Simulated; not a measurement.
Molecular dynamics of Na5Mg2P2C2O14, charge -1

input.yaml

```yaml
accuracy: low
crystal:
  lattice:
    - [5.160672, 0.0, 0.0]
    - [0.0, 6.649372, 0.0]
    - [-0.04548, 0.0, 8.881051]
  atoms:
    - { symbol: Na, position: [0.7496036, 0.4957617, 0.264876] }
    - { symbol: Na, position: [0.2503964, 0.9957617, 0.735124] }
    - { symbol: Na, position: [0.7496036, 0.0042383, 0.264876] }
    - { symbol: Na, position: [0.7614904, 0.75, 0.917827] }
    - { symbol: Na, position: [0.2385096, 0.25, 0.082173] }
    - { symbol: Mg, position: [0.7835172, 0.25, 0.646488] }
    - { symbol: Mg, position: [0.2164828, 0.75, 0.353512] }
    - { symbol: P, position: [0.7056253, 0.75, 0.5854866] }
    - { symbol: P, position: [0.2943747, 0.25, 0.4145134] }
    - { symbol: C, position: [0.7312547, 0.25, 0.9365255] }
    - { symbol: C, position: [0.2687453, 0.75, 0.0634745] }
    - { symbol: O, position: [0.9593077, 0.25, 0.8731577] }
    - { symbol: O, position: [0.0406923, 0.75, 0.1268423] }
    - { symbol: O, position: [0.5254988, 0.25, 0.8498589] }
    - { symbol: O, position: [0.4745012, 0.75, 0.1501411] }
    - { symbol: O, position: [0.7097311, 0.25, 0.0823566] }
    - { symbol: O, position: [0.2902689, 0.75, 0.9176434] }
    - { symbol: O, position: [0.7771434, 0.9379193, 0.6813366] }
    - { symbol: O, position: [0.2228566, 0.4379193, 0.3186634] }
    - { symbol: O, position: [0.2228566, 0.0620807, 0.3186634] }
    - { symbol: O, position: [0.7771434, 0.5620807, 0.6813366] }
    - { symbol: O, position: [0.8486029, 0.75, 0.4329992] }
    - { symbol: O, position: [0.1513971, 0.25, 0.5670008] }
    - { symbol: O, position: [0.5922837, 0.25, 0.4458156] }
    - { symbol: O, position: [0.4077163, 0.75, 0.5541844] }
total_charge: -1
basis:
  ecutwfc: 420.0
kpoints:
  mp_grid: { grid: [2, 2, 1] }
hamiltonian:
  xc: pbesol
scf:
  occupations: { method: fermi_dirac, width: 0.05 }
  lower_state_search: "off"
  convergence: { dr2_threshold: 0.001 }
  max_iter: 52
md:
  timestep: 1
  n_steps: 200
  ensemble: nvt_langevin
  temperature: 900.0
  initial_velocities: maxwell_boltzmann
  seed: 256654
  friction: 0.005
```

Launched with:

```bash
$ dft run input.yaml --threads 1 --pin off --max-ram 3072MiB --backend cpu --events-out ev --progress --plain --runs-dir out
```

It starts from an unrelaxed structure (largest force component 1.93 eV/Å).

Output, in part (step lines):

```
md step     0: t =     0.00 fs  T =   864.0 K  F+E_penalty+E_count = -21042.28616638 eV  E_kin = 2.792016 eV  (6 SCF iters)
md step     1: t =     1.00 fs  T =   849.7 K  F+E_penalty+E_count = -21042.24029351 eV  E_kin = 2.745884 eV  (3 SCF iters)
md step     2: t =     2.00 fs  T =   830.5 K  F+E_penalty+E_count = -21042.15006018 eV  E_kin = 2.683911 eV  (3 SCF iters)
md step     3: t =     3.00 fs  T =   788.5 K  F+E_penalty+E_count = -21042.03271052 eV  E_kin = 2.547931 eV  (3 SCF iters)
md step     4: t =     4.00 fs  T =   771.5 K  F+E_penalty+E_count = -21041.89928957 eV  E_kin = 2.493046 eV  (3 SCF iters)
md step     5: t =     5.00 fs  T =   688.6 K  F+E_penalty+E_count = -21041.75523605 eV  E_kin = 2.225050 eV  (2 SCF iters)
md step     6: t =     6.00 fs  T =   648.1 K  F+E_penalty+E_count = -21041.61380214 eV  E_kin = 2.094378 eV  (2 SCF iters)
md step     7: t =     7.00 fs  T =   627.1 K  F+E_penalty+E_count = -21041.48718177 eV  E_kin = 2.026504 eV  (2 SCF iters)
[... lines left out ...]
md step   200: t =   200.00 fs  T =   536.9 K  F+E_penalty+E_count = -21040.65535108 eV  E_kin = 1.734982 eV  (3 SCF iters)
```

The steps, from the saved trajectory:

```
time (fs)  T (K)  potential energy less start (eV)
      0.0    864                             0.000
      6.0    648                             0.672
     12.0    516                             1.185
     18.0    532                             0.898
     24.0    386                             1.335
     30.0    381                             1.481
     36.0    481                             1.303
     42.0    511                             1.130
     48.0    534                             1.196
     54.0    531                             1.233
     60.0    591                             1.175
     66.0    468                             1.426
     72.0    466                             1.271
     78.0    487                             1.320
     84.0    476                             1.467
     90.0    596                             1.366
     96.0    560                             1.367
    102.0    613                             1.265
    108.0    507                             1.484
    114.0    524                             1.684
    120.0    616                             1.379
    126.0    627                             1.365
    132.0    671                             1.431
    138.0    715                             1.172
    144.0    721                             1.442
    150.0    627                             1.664
    156.0    648                             1.572
    162.0    578                             1.793
    168.0    579                             1.785
    174.0    694                             1.627
    180.0    541                             1.998
    186.0    491                             1.912
    192.0    524                             1.732
    198.0    533                             1.625
```

All steps were run. The mean temperature of the second half is 33 % below the set value. A run of 0.2 ps of so small a system gives no equilibrium averages. The SCF threshold is loose, so the forces are noisy. Limits of this set-up: coarse k mesh, low accuracy level, charged cell in a uniform background, uncorrected.

Mean squared displacements from the first frame to the last, about the centre of mass: Na 0.18 Å², Mg 0.01 Å², P 0.02 Å², C 0.06 Å², O 0.05 Å².

Last frame:

```xyz
25
Lattice="5.1607 0.0000 0.0000 0.0000 6.6494 0.0000 -0.0455 0.0000 8.8811" Properties=species:S:1:pos:R:3
Na 4.020 3.240 2.406
Na 1.072 6.660 6.851
Na 4.105 0.103 1.949
Na 3.969 4.380 8.158
Na 1.550 1.878 0.782
Mg 4.115 1.489 5.640
Mg 1.238 4.677 3.110
P 3.650 4.851 5.127
P 1.650 1.339 3.609
C 3.906 1.688 8.132
C 1.419 4.679 0.677
O 5.098 1.585 7.613
O 0.208 4.700 1.078
O 2.846 1.535 7.433
O 2.389 4.693 1.489
O 3.801 1.893 0.505
O 1.574 4.600 8.252
O 3.954 6.096 6.034
O 1.169 2.582 2.854
O 1.322 0.194 2.697
O 4.125 3.648 5.923
O 4.458 4.977 3.813
O 0.846 1.169 4.855
O 3.138 1.461 3.820
O 2.228 4.555 4.741
```

The run took 14 min on 1 thread of Arm Neoverse V1, with other jobs on the host, peak memory 0.64 GiB.
